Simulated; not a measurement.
# Ti3Sn: from a guess to a relaxed structure, part 2 of 3

The task: take a trial cell of Ti3Sn to zero force and stress.

DFT PBE, scalar-relativistic, plane waves, PAW. The steps go on from the part before.

**4. Final relaxation**

input.yaml

```yaml
crystal:
  lattice:
    - [2.86637831, -5.24854994, 0.0]
    - [2.86637831, 5.24854994, 0.0]
    - [0.0, 0.0, 4.74143887]
  atoms:
    - { symbol: Ti, position: [0.17906755, 0.82093245, 0.25] }
    - { symbol: Ti, position: [0.82093245, 0.17906755, 0.75] }
    - { symbol: Ti, position: [0.16798951, 0.31440417, 0.25] }
    - { symbol: Ti, position: [0.31440417, 0.16798951, 0.75] }
    - { symbol: Ti, position: [0.83201049, 0.68559583, 0.75] }
    - { symbol: Ti, position: [0.68559583, 0.83201049, 0.25] }
    - { symbol: Sn, position: [0.66730006, 0.33269994, 0.25] }
    - { symbol: Sn, position: [0.33269994, 0.66730006, 0.75] }
basis:
  ecutwfc: 420
kpoints:
  mp_grid: { grid: [8, 8, 8] }
hamiltonian:
  xc: pbe
scf:
  occupations: { method: gaussian, width: 0.1 }
output:
  forces: true
  stress: true
  eigenvalues: true
  write_density: true
  write_potential: true
  elf: true
  volumetric_format: npy
relax:
  adjacent_minimum: "off"
  f_tol: 0.01
  max_steps: 80
  cell: { stress_tol: 0.05 }
```

The run is started by

```console
dft run input.yaml --threads 1 --pin off --max-ram 2560MiB --backend cpu --events-out ev --progress --plain --runs-dir out
```

Standard output:

```text
Warning: RAYON_NUM_THREADS=1 ignored (pool sized by the plan → 1); use --threads N
Engine: dft, aarch64-unknown-linux-gnu
Pseudopotentials: kind: paw
Pseudopotential: Ti, paw, valence charge 12, recommended cutoff 420 eV (normal), Ti.paw
Pseudopotential: Sn, paw, valence charge 14, recommended cutoff 420 eV (normal), Sn.paw
Functional definition: PBE
  parameter kappa = 0.804
  parameter beta = 0.06672455060314922
  exchange = pbe_x(kappa = kappa, mu = beta*pi^2/3)
  correlation = pbe_c(beta = beta)
Crystal: 8 atoms, lattice volume = 142.664 Å³
Basis set: ecut = 420 eV, 2775 PW (Γ), exchange–correlation on 80×80×64 points (8 copies of the dense FFT grid, shifted against one another)
Bands: 60, of which v1, the nominal top of the filled ones, is band 50 counted from 1 (49 counted from 0)
Symmetry: 8 space group operations
Space group: Cmcm (ITA 63), of the structure as read, at distance tolerance 5.2e-5 Å
k-points: 105 of 512
Non-local potential: Ti, projectors of the file, l = 0: 3, l = 1: 2, l = 2: 3, l = 3: 1
Non-local potential: Sn, projectors of the file, l = 0: 2, l = 1: 2, l = 2: 2, l = 3: 2
PAW form: soft (Blöchl's): semilocal exchange-correlation on the pseudo side does not see the compensation charge
PAW one-centre angular grid: Ti, 590 points (default); XC on 64 Gauss nodes
PAW one-centre angular grid: Sn, 590 points (default); XC on 64 Gauss nodes
Initial density: superposition of atomic densities (neutral atoms: chi_scale 0, normalization atom), corrected by the library's trained network
Initial wavefunctions: pseudopotential atomic-orbital guess
Functional: x = pbe(κ = 0.804, μ = 0.2195149727645171), c = pbe(β = 0.06672455060314922)
SCF iter   1: F=—  HF=-27048.837635 eV  |F-HF|=—  |Δ(HF+E_count)|=         —  Δρ=3.84e-3  dr2=1.71e-2  ethr=1.77e-3  ⟨swp⟩=7.2  Hψ=26485  notcnv=0
preconditioner: auto → Kerker (q_TF=auto, 2.571 Å⁻¹)  [metal: Δε(μ)=0.006 eV  Ē_g=10.722 eV  σ=0.100 eV  W_gap=0.03  n_scr=44 (ndim 8)  ℏωp=22.4 eV  f_vac=0.000  D(μ)=7.13/eV (n_scr^D=70)]
SCF iter   2: F=—  HF=-27048.836832 eV  |F-HF|=—  |Δ(HF+E_count)|=   8.04e-4  Δρ=2.08e-3  dr2=4.93e-3  ethr=1.71e-5  ⟨swp⟩=2.0  Hψ=8496  notcnv=0  defer=2
SCF iter   3: F=—  HF=-27048.836746 eV  |F-HF|=—  |Δ(HF+E_count)|=   8.52e-5  Δρ=5.37e-4  dr2=3.00e-4  ethr=4.93e-6  ⟨swp⟩=2.0  Hψ=7508  notcnv=0  defer=2
SCF iter   4: F=—  HF=-27048.836725 eV  |F-HF|=—  |Δ(HF+E_count)|=   2.17e-5  Δρ=1.80e-4  dr2=4.18e-5  ethr=3.00e-7  ⟨swp⟩=2.0  Hψ=10664  notcnv=0  defer=2
SCF iter   5: F=—  HF=-27048.836906 eV  |F-HF|=—  |Δ(HF+E_count)|=   1.82e-4  Δρ=7.98e-5  dr2=8.02e-6  ethr=4.18e-8  ⟨swp⟩=2.1  Hψ=7434  notcnv=0  defer=2
SCF iter   6: F=—  HF=-27048.836906 eV  |F-HF|=—  |Δ(HF+E_count)|=   6.72e-9  Δρ=2.08e-5  dr2=6.54e-7  ethr=8.02e-9  ⟨swp⟩=2.0  Hψ=7320  notcnv=0  defer=2
SCF iter   7: F=-27048.836906 eV  HF=-27048.836906 eV  |F-HF|=1.95e-8  |Δ(HF+E_count)|=   6.32e-8  Δρ=4.81e-6  dr2=3.17e-8  ethr=1.00e-10  ⟨swp⟩=14.9  Hψ=41594  notcnv=0
SCF 1 converged in 7 iterations: F = -27048.836906 eV  dr2 = 3.17e-8
relax step   1: F+E_penalty+E_count = -27048.83690635 eV  Δ(F+E_penalty+E_count) = +0.000e0 eV  max|allowed force component| = 1.030e-1 eV/Å  Δτ_max = 0.0000 Å  P = +1.218 GPa  Ω = 142.664 Å³  (7 SCF iters, dr2 threshold 1.00e-7 eV, accepted)
Crystal: 8 atoms, lattice volume = 146.834 Å³
Basis set: ecut = 420 eV, 2859 PW (Γ), exchange–correlation on 80×80×64 points (8 copies of the dense FFT grid, shifted against one another)
Initial density: handed on by an earlier stage of this run
Initial wavefunctions: those handed on with the density
iter 1 solved again at ethr=1.85e-5 eV; its pass at ethr=3.10e-3 eV (dr2=1.85e-2 eV) is discarded
SCF iter   1: F=—  HF=-27048.829673 eV  |F-HF|=—  |Δ(HF+E_count)|=         —  Δρ=2.63e-3  dr2=1.89e-2  ethr=1.85e-5  ⟨swp⟩=1.2  Hψ=30868  notcnv=0
preconditioner: auto → Kerker (q_TF=auto, 2.559 Å⁻¹)  [metal: Δε(μ)=0.007 eV  Ē_g=10.676 eV  σ=0.100 eV  W_gap=0.04  n_scr=44 (ndim 8)  ℏωp=22.1 eV  f_vac=0.000  D(μ)=7.81/eV (n_scr^D=70)]
SCF iter   2: F=—  HF=-27048.826976 eV  |F-HF|=—  |Δ(HF+E_count)|=   2.70e-3  Δρ=1.50e-3  dr2=6.86e-3  ethr=1.85e-5  ⟨swp⟩=1.1  Hψ=6321  notcnv=0
SCF iter   3: F=—  HF=-27048.825148 eV  |F-HF|=—  |Δ(HF+E_count)|=   1.83e-3  Δρ=2.69e-4  dr2=2.33e-4  ethr=6.86e-6  ⟨swp⟩=2.0  Hψ=7989  notcnv=0
SCF iter   4: F=—  HF=-27048.825299 eV  |F-HF|=—  |Δ(HF+E_count)|=   1.52e-4  Δρ=5.65e-5  dr2=4.22e-6  ethr=2.33e-7  ⟨swp⟩=2.2  Hψ=8994  notcnv=0
iter 5 did not close the SCF: its close was put off for the readings that it lacked (scf_convergence_deferred on its scf_iter line)
SCF iter   5: F=-27048.825299 eV  HF=-27048.825299 eV  |F-HF|=1.41e-7  |Δ(HF+E_count)|=   5.43e-7  Δρ=2.14e-5  dr2=5.28e-7  ethr=4.22e-9  ⟨swp⟩=2.0  Hψ=9133  notcnv=0
SCF iter   6: F=-27048.825299 eV  HF=-27048.825299 eV  |F-HF|=1.42e-8  |Δ(HF+E_count)|=   2.25e-8  Δρ=4.93e-6  dr2=3.33e-8  ethr=5.28e-10  ⟨swp⟩=10.1  Hψ=46663  notcnv=0
SCF 2 converged in 6 iterations: F = -27048.825299 eV  dr2 = 3.33e-8
relax step   2: F+E_penalty+E_count = -27048.82529876 eV  Δ(F+E_penalty+E_count) = +1.161e-2 eV  max|allowed force component| = 8.319e-2 eV/Å  Δτ_max = 0.0328 Å  P = -1.992 GPa  Ω = 146.834 Å³  energy of the carried Pulay correction = -8.119e-4 eV  (6 SCF iters, dr2 threshold 8.00e-7 eV, rejected (line search))
Crystal: 8 atoms, lattice volume = 144.194 Å³
Basis set: ecut = 420 eV, 2807 PW (Γ), exchange–correlation on 80×80×64 points (8 copies of the dense FFT grid, shifted against one another)
iter 1 solved again at ethr=4.62e-6 eV; its pass at ethr=3.10e-3 eV (dr2=4.62e-3 eV) is discarded
SCF iter   1: F=—  HF=-27048.845985 eV  |F-HF|=—  |Δ(HF+E_count)|=         —  Δρ=1.41e-3  dr2=4.94e-3  ethr=4.62e-6  ⟨swp⟩=2.0  Hψ=31487  notcnv=0
preconditioner: auto → Kerker (q_TF=auto, 2.567 Å⁻¹)  [metal: Δε(μ)=0.006 eV  Ē_g=10.664 eV  σ=0.100 eV  W_gap=0.03  n_scr=44 (ndim 8)  ℏωp=22.3 eV  f_vac=0.000  D(μ)=7.49/eV (n_scr^D=70)]
SCF iter   2: F=—  HF=-27048.845198 eV  |F-HF|=—  |Δ(HF+E_count)|=   7.87e-4  Δρ=8.09e-4  dr2=1.86e-3  ethr=4.62e-6  ⟨swp⟩=1.1  Hψ=6350  notcnv=0
SCF iter   3: F=—  HF=-27048.844661 eV  |F-HF|=—  |Δ(HF+E_count)|=   5.37e-4  Δρ=1.46e-4  dr2=6.30e-5  ethr=1.86e-6  ⟨swp⟩=2.0  Hψ=7983  notcnv=0
SCF iter   4: F=—  HF=-27048.844830 eV  |F-HF|=—  |Δ(HF+E_count)|=   1.69e-4  Δρ=3.04e-5  dr2=9.93e-7  ethr=6.30e-8  ⟨swp⟩=2.0  Hψ=8940  notcnv=0
SCF iter   5: F=—  HF=-27048.844832 eV  |F-HF|=—  |Δ(HF+E_count)|=   1.97e-6  Δρ=1.09e-5  dr2=1.37e-7  ethr=9.93e-10  ⟨swp⟩=2.0  Hψ=9176  notcnv=0
SCF iter   6: F=—  HF=-27048.844832 eV  |F-HF|=—  |Δ(HF+E_count)|=   3.94e-9  Δρ=3.01e-6  dr2=1.17e-8  ethr=1.37e-10  ⟨swp⟩=2.9  Hψ=12436  notcnv=0
SCF iter   7: F=—  HF=-27048.844832 eV  |F-HF|=—  |Δ(HF+E_count)|=   1.65e-9  Δρ=8.93e-7  dr2=1.39e-9  ethr=1.17e-11  ⟨swp⟩=2.0  Hψ=11023  notcnv=0
SCF iter   8: F=—  HF=-27048.844832 eV  |F-HF|=—  |Δ(HF+E_count)|=  3.24e-10  Δρ=2.33e-7  dr2=8.32e-11  ethr=1.39e-12  ⟨swp⟩=2.0  Hψ=9045  notcnv=0
SCF iter   9: F=-27048.844832 eV  HF=-27048.844832 eV  |F-HF|=7.28e-12  |Δ(HF+E_count)|=  1.46e-11  Δρ=6.04e-8  dr2=7.70e-12  ethr=1.00e-12  ⟨swp⟩=6.5  Hψ=26576  notcnv=0
the search or the solves at the SCF's close seem to have found levels that the self-consistency loop had missed (the run counts 1). By its estimate they hold under 1e-12 electrons; where the run keeps them, the occupations were computed again with them
SCF 3 converged in 9 iterations: F = -27048.844832 eV  dr2 = 7.70e-12
relax step   3: F+E_penalty+E_count = -27048.84483229 eV  Δ(F+E_penalty+E_count) = -7.926e-3 eV  max|allowed force component| = 1.278e-2 eV/Å  Δτ_max = 0.0199 Å  P = -0.011 GPa  Ω = 144.194 Å³  energy of the carried Pulay correction = -3.006e-4 eV  (9 SCF iters, accepted)
[... 12 lines left out ...]
relax step   4: F+E_penalty+E_count = -27048.84505247 eV  Δ(F+E_penalty+E_count) = -2.202e-4 eV  max|allowed force component| = 5.914e-3 eV/Å  Δτ_max = 0.0022 Å  P = -0.016 GPa  Ω = 144.202 Å³  energy of the carried Pulay correction = -3.022e-4 eV  (6 SCF iters, dr2 threshold 5.35e-8 eV, accepted)
[... 11 lines left out ...]
relax step   5: F+E_penalty+E_count = -27048.84514189 eV  Δ(F+E_penalty+E_count) = -8.943e-5 eV  max|allowed force component| = 1.884e-3 eV/Å  Δτ_max = 0.0032 Å  P = +0.009 GPa  Ω = 144.173 Å³  energy of the carried Pulay correction = -2.966e-4 eV  (6 SCF iters, dr2 threshold 1.10e-8 eV, accepted)
Basis set: ecut = 420 eV, 2803 PW (Γ), exchange–correlation on 90×90×64 points (8 copies of the dense FFT grid, shifted against one another)
Initial wavefunctions: pseudopotential atomic-orbital guess (no wavefunctions were taken with the density)
iter 1 solved again at ethr=4.86e-7 eV; its pass at ethr=3.10e-3 eV (dr2=4.86e-4 eV) is discarded
SCF iter   1: F=—  HF=-27048.845181 eV  |F-HF|=—  |Δ(HF+E_count)|=         —  Δρ=1.23e-4  dr2=4.71e-7  ethr=4.86e-7  ⟨swp⟩=3.5  Hψ=41366  notcnv=0
eigensolver tolerance schedule: the retry pair's looser diagonalisation over-reported the residual by 1030.56 of it (diagonalisation noise at 0.19 of the residual, at the tolerance the schedule requests for it); recorded, not acted on — ethr = c·dr2/N_el stays at c = 1.0e-1
SCF iter   2: F=—  HF=-27048.845418 eV  |F-HF|=—  |Δ(HF+E_count)|=   2.37e-4  Δρ=6.22e-5  dr2=1.21e-7  ethr=4.71e-10  ⟨swp⟩=2.9  Hψ=9163  notcnv=0
SCF iter   3: F=—  HF=-27048.845434 eV  |F-HF|=—  |Δ(HF+E_count)|=   1.51e-5  Δρ=1.44e-6  dr2=8.82e-10  ethr=1.21e-10  ⟨swp⟩=1.0  Hψ=6300  notcnv=0
SCF iter   4: F=—  HF=-27048.845434 eV  |F-HF|=—  |Δ(HF+E_count)|=   4.37e-9  Δρ=3.26e-7  dr2=1.02e-10  ethr=1.00e-12  ⟨swp⟩=3.0  Hψ=12531  notcnv=0
iter 5 did not close the SCF: its close was put off for the readings that it lacked (scf_convergence_deferred on its scf_iter line)
SCF iter   5: F=-27048.845434 eV  HF=-27048.845434 eV  |F-HF|=7.28e-12  |Δ(HF+E_count)|=  7.28e-12  Δρ=1.05e-7  dr2=1.65e-11  ethr=1.00e-12  ⟨swp⟩=1.0  Hψ=6300  notcnv=0
iter 6 did not close the SCF: its close was put off for the readings that it lacked (scf_convergence_deferred on its scf_iter line)
SCF iter   6: F=-27048.845434 eV  HF=-27048.845434 eV  |F-HF|=3.64e-12  |Δ(HF+E_count)|=  1.46e-11  Δρ=2.25e-8  dr2=1.16e-12  ethr=1.00e-12  ⟨swp⟩=1.0  Hψ=6300  notcnv=0
iter 7 did not close the SCF: its close was put off for the readings that it lacked (scf_convergence_deferred on its scf_iter line)
SCF iter   7: F=-27048.845434 eV  HF=-27048.845434 eV  |F-HF|=0.00e0  |Δ(HF+E_count)|=  7.28e-12  Δρ=5.96e-9  dr2=4.28e-14  ethr=1.00e-12  ⟨swp⟩=1.0  Hψ=6300  notcnv=0
iter 8 did not close the SCF: its close was put off for the readings that it lacked (scf_convergence_deferred on its scf_iter line)
SCF iter   8: F=-27048.845434 eV  HF=-27048.845434 eV  |F-HF|=7.28e-12  |Δ(HF+E_count)|=    0.00e0  Δρ=2.56e-9  dr2=1.74e-14  ethr=1.00e-12  ⟨swp⟩=1.0  Hψ=6300  notcnv=0
SCF iter   9: F=-27048.845434 eV  HF=-27048.845434 eV  |F-HF|=7.28e-12  |Δ(HF+E_count)|=  7.28e-12  Δρ=1.24e-9  dr2=2.88e-15  ethr=1.00e-12  ⟨swp⟩=3.5  Hψ=16416  notcnv=0
SCF 6 converged in 9 iterations: F = -27048.845434 eV  dr2 = 2.88e-15
relax step   6: F+E_penalty+E_count = -27048.84543352 eV  Δ(F+E_penalty+E_count) = -2.916e-4 eV  max|allowed force component| = 1.899e-3 eV/Å  Δτ_max = 0.0000 Å  P = +0.007 GPa  Ω = 144.173 Å³  stress off target by 1.49e-2 GPa  SCF on the basis re-selected at this cell (its energy is not comparable with the rows above)  (9 SCF iters)
basis re-selected at this cell: Δ(F+E_penalty+E_count) = -2.916e-4 eV, ΔP = -0.002 GPa vs the last step (what re-selecting the basis moved, of the pressure what is left beyond the Pulay correction that the steps carried, after the strain that the cell walked since its last selection, with what the two solves' SCF thresholds leave and, on support functions, any second-order correction that the steps lacked; it is no measure of the basis error at this ecutwfc). The dense FFT grid was sized anew with the basis: this SCF ran on 45×45×32 points, the steps before it on 40×40×32, so part of this shift can come from that change (see relax.cell in the input reference). This SCF's stress stands 1.49e-2 GPa from its target on what of the cell is left free (relax.cell.stress_tol is 5.00e-2 GPa) and its largest allowed force component is 1.90e-3 eV/Å (relax.f_tol is 1.00e-2 eV/Å): within both
SCF converged after 9 iterations
Free energy (F): -27048.845434 eV
Harris-Foulkes:  -27048.845434 eV  (|F-HF|=7.28e-12)
Internal energy: -27048.807461 eV  (E = F + TS)
E sigma→0 (E₀):  -27048.826447 eV
Entropy (-TS):   -0.037972 eV (-4.747 meV/atom)
Fermi energy:    13.989123 eV
--- Per-component energies (eV) ---
  E_band       = -971.912981
  E_kinetic    = 2014.878833
  E_local      = -6097.605232  (includes V_loc(G=0)·N_el)
  E_nonlocal   = -11.289953
  E_hartree    = 2899.079731
  E_xc         = -1351.129298
  E_vxc        = -926.364665  (∫ρ·V_xc dr)
  E_paw        = -14566.971451  (= ΣΔE_a)
  E_vpaw       = -1749.692163  (= ΣTr[D̂ρ^β])
  E_aug_tail   = 0.000734  (compensation charges beyond the density's cutoff)
  E_ewald      = -9935.770826
  E_smearing   = -0.037972  (= −TS)
  E_closure    = 0.000000  (closes the sum)
  Σ components = -27048.845434   (vs F -27048.845434, Δ=0.00e0)
--- Forces (eV/Å), atoms counted from 1 ---
  atom   1  Ti     0.00000000    -0.00189855     0.00000000
  atom   2  Ti    -0.00000000     0.00189855    -0.00000000
  atom   3  Ti     0.00042488     0.00022296     0.00000000
  atom   4  Ti     0.00042488    -0.00022296    -0.00000000
  atom   5  Ti    -0.00042488    -0.00022296    -0.00000000
  atom   6  Ti    -0.00042488     0.00022296     0.00000000
  atom   7  Sn     0.00000000     0.00063374     0.00000000
  atom   8  Sn    -0.00000000    -0.00063374    -0.00000000
  max |Σ_I F_I| component: 1.08e-19 eV/Å
--- Stress (GPa, compression-positive) ---
        0.014932      -0.000000      -0.000000
       -0.000000      -0.003538      -0.000000
       -0.000000      -0.000000       0.009768
  P = ⅓ Tr σ = 0.0071 GPa (0.071 kbar)
--- Band table (eV; the first three rows and the last of 105) ---
  k-point 0: bands = ["-42.8142", "-42.7909", "-42.7068", "-42.6809", "-42.6735", "-42.6272", "-19.2705", "-19.2286", "-19.2152", "-19.1646", "-19.1414", "-19.1240", "-19.1186", "-19.1125", "-19.0973", "-19.0071", "-18.9679", "-18.8697", "-18.8285", "-18.8097", "-18.8041", "-18.8024", "-18.7354", "-18.7013", "-6.9996", "-6.9964", "-6.9884", "-6.9800", "-6.9795", "-6.9773", "-6.9747", "-6.9707", "-6.9614", "-6.9498", "4.5188", "6.6420", "10.7289", "11.0012", "11.0019", "11.3393", "11.3612", "11.6864", "12.0962", "12.7176", "12.7433", "12.7952", "12.9737", "13.0396", "13.2924", "13.5070", "14.1411", "14.3042", "14.4217", "14.7608", "14.8823", "15.4195", "15.6957", "15.9574", "15.9927", "15.9980"]
  k-point 1: bands = ["-42.8123", "-42.7909", "-42.7066", "-42.6788", "-42.6757", "-42.6292", "-19.2627", "-19.2294", "-19.2282", "-19.1811", "-19.1718", "-19.1340", "-19.1128", "-19.0782", "-19.0727", "-19.0074", "-18.9547", "-18.8724", "-18.8289", "-18.8159", "-18.8097", "-18.8024", "-18.7342", "-18.7027", "-6.9995", "-6.9972", "-6.9883", "-6.9829", "-6.9803", "-6.9756", "-6.9709", "-6.9707", "-6.9624", "-6.9507", "4.6139", "6.5973", "10.7729", "10.9208", "11.0470", "11.3624", "11.4544", "11.4665", "11.9690", "12.7886", "12.8269", "12.9091", "12.9773", "13.0075", "13.2804", "13.5430", "14.1053", "14.3329", "14.5022", "14.6828", "14.8621", "15.4553", "15.6304", "15.8222", "15.8905", "15.9339"]
  k-point 2: bands = ["-42.8073", "-42.7911", "-42.7055", "-42.6817", "-42.6730", "-42.6351", "-19.2486", "-19.2437", "-19.2314", "-19.2097", "-19.1923", "-19.1732", "-19.0997", "-19.0317", "-19.0264", "-19.0043", "-18.9314", "-18.8775", "-18.8506", "-18.8253", "-18.8138", "-18.8034", "-18.7307", "-18.7064", "-6.9993", "-6.9989", "-6.9883", "-6.9866", "-6.9794", "-6.9728", "-6.9711", "-6.9661", "-6.9648", "-6.9528", "4.8857", "6.4482", "10.5884", "10.7218", "11.0490", "11.1854", "11.7669", "11.7863", "12.0499", "12.5758", "12.6414", "12.9077", "12.9506", "13.2995", "13.4371", "13.6203", "14.0177", "14.3079", "14.4824", "14.6044", "14.8119", "15.4804", "15.5020", "15.6856", "15.7075", "15.7884"]
  k-point 104: bands = ["-42.7914", "-42.7914", "-42.7015", "-42.7015", "-42.6540", "-42.6540", "-19.2405", "-19.2405", "-19.1966", "-19.1966", "-19.1187", "-19.1187", "-19.0413", "-19.0413", "-19.0190", "-19.0190", "-18.9677", "-18.9677", "-18.8601", "-18.8601", "-18.8417", "-18.8417", "-18.7224", "-18.7224", "-6.9952", "-6.9952", "-6.9812", "-6.9812", "-6.9744", "-6.9744", "-6.9666", "-6.9666", "-6.9591", "-6.9591", "6.1564", "6.1564", "9.3312", "9.3312", "11.2218", "11.2218", "11.6936", "11.6936", "12.0128", "12.0128", "13.3647", "13.3647", "13.5096", "13.5096", "13.6389", "13.6389", "14.1594", "14.1594", "14.4163", "14.4163", "15.3021", "15.3021", "15.4235", "15.4235", "15.4355", "15.4355"]
--- Relaxed structure (5 steps of the walk, 4 accepted, 1 SCFs on fresh bases) ---
  F+E_penalty+E_count = -27048.84543352 eV   max|allowed force component| = 1.899e-3 eV/Å   (the final SCF, on the basis selected at the relaxed cell)
  cell:  # Å, volume = 144.1731 Å³
    - [2.8877778661061058, -5.255334447397754, 1.5616186386644611e-35]
    - [2.8877778661061058, 5.255334447397754, 3.5415895131773774e-34]
    - [3.0583300971726253e-34, 1.5291650485863126e-34, 4.7499605161674]
  atoms:
    - { symbol: Ti, position: [0.17666333400912143, 0.8233366659908785, 0.25] }
    - { symbol: Ti, position: [0.8233366659908785, 0.17666333400912143, 0.7500000000000001] }
    - { symbol: Ti, position: [0.16767262791569415, 0.31498799013378376, 0.25] }
    - { symbol: Ti, position: [0.31498799013378376, 0.16767262791569415, 0.7500000000000001] }
    - { symbol: Ti, position: [0.8323273720843057, 0.6850120098662161, 0.7500000000000001] }
    - { symbol: Ti, position: [0.6850120098662161, 0.8323273720843057, 0.25] }
    - { symbol: Sn, position: [0.6673550673277476, 0.33264493267225237, 0.25] }
    - { symbol: Sn, position: [0.33264493267225237, 0.6673550673277476, 0.7500000000000001] }
```

Run time: 5.8 min. Hardware: 1 thread of Arm Neoverse V2, shared host; peak memory 0.87 GiB.

Relaxation path:

```csv
step,energy from step 1 (eV/cell),largest force component (eV/Å),pressure (GPa),volume (Å³)
1,0.0000,0.1030,1.22,142.66
2,0.0116,0.0832,-1.99,146.83
3,-0.0079,0.0128,-0.01,144.19
4,-0.0081,0.0059,-0.02,144.20
5,-0.0082,0.0019,0.01,144.17
6,-0.0085,0.0019,0.01,144.17
```

Step 1 is the start. Step 6 repeats the geometry before it on a plane-wave basis chosen anew for that cell, so its energy need not be comparable with the rows above. Step 2 was tried and not accepted.

Lengths and angles in the start's conventional setting:

|  | before | after | change |
| --- | --- | --- | --- |
| a (Å) | 5.733 | 5.776 | +0.7 % |
| b (Å) | 10.497 | 10.511 | +0.1 % |
| c (Å) | 4.741 | 4.750 | +0.2 % |
| volume (Å³/atom) | 17.83 | 18.02 | +1.1 % |
| shortest distance (Å) | 2.765 | 2.788 | +0.8 % |
| space group (0.01 Å) | Cmcm | Cmcm | same |

The run keeps the 8 symmetry operations of the start, so it could not have lowered the symmetry.

Axes a, b and c in the maps are those of this run's conventional cell (a, b, c = 5.776, 10.511, 4.750 Å).

Density in a lattice plane of the grid's cell (edges 5.78 and 10.51 Å, at 0.250 of the third edge), which holds Ti and Sn.

Ten even steps from ' ' (0.15 e/Å³) to '@' (14.00 e/Å³):
```
                            
              ..            
**--        ==@@==        --
**--        --**--        --
                            
                            
                            
    ..++++::      ::++++..  
    ..++**::      ::**++..  
                            
                            
..                          
@@==        --**--        ==
**--        --**--        --
                            
                            
                            
    ::++++..      ..++++::  
    ::**++..      ..++**::  
                            
```
Columns run along the first of these edges and rows up along the second, over one cell in 14 and 20 even steps from the bottom left corner. Atoms in the plane (fractional): Ti at (0.00, 0.82), Ti at (0.50, 0.32), Ti at (0.24, 0.07), Ti at (0.74, 0.57), Ti at (0.26, 0.57), Ti at (0.76, 0.07), Sn at (0.00, 0.33), Sn at (0.50, 0.83).

ELF in the same plane.

Values, 12 rows by 6 columns:
```
0.17 0.34 0.46 0.28 0.46 0.34
0.06 0.17 0.31 0.00 0.31 0.17
0.45 0.13 0.41 0.28 0.41 0.13
0.65 0.19 0.09 0.54 0.09 0.19
0.36 0.61 0.55 0.24 0.55 0.61
0.34 0.15 0.32 0.30 0.32 0.15
0.28 0.46 0.34 0.17 0.34 0.46
0.00 0.31 0.17 0.06 0.17 0.31
0.28 0.41 0.13 0.45 0.13 0.41
0.54 0.09 0.19 0.65 0.19 0.09
0.24 0.55 0.61 0.36 0.61 0.55
0.30 0.32 0.15 0.34 0.15 0.32
```
Columns run along the first of these edges and rows up along the second, over one cell in 6 and 12 even steps from the bottom left corner. Atoms in the plane (fractional): Ti at (0.00, 0.82), Ti at (0.50, 0.32), Ti at (0.24, 0.07), Ti at (0.74, 0.57), Ti at (0.26, 0.57), Ti at (0.76, 0.07), Sn at (0.00, 0.33), Sn at (0.50, 0.83).

Both are smooth fields of the valence electrons: close to the nuclei they are not physical.

Outside the cores ELF peaks at 0.72 between the atoms, 2.0 Å from Ti; 0.50 beside Sn, off the lines to its neighbours, 1.6 Å from Sn.

[end of part 2 of 3]
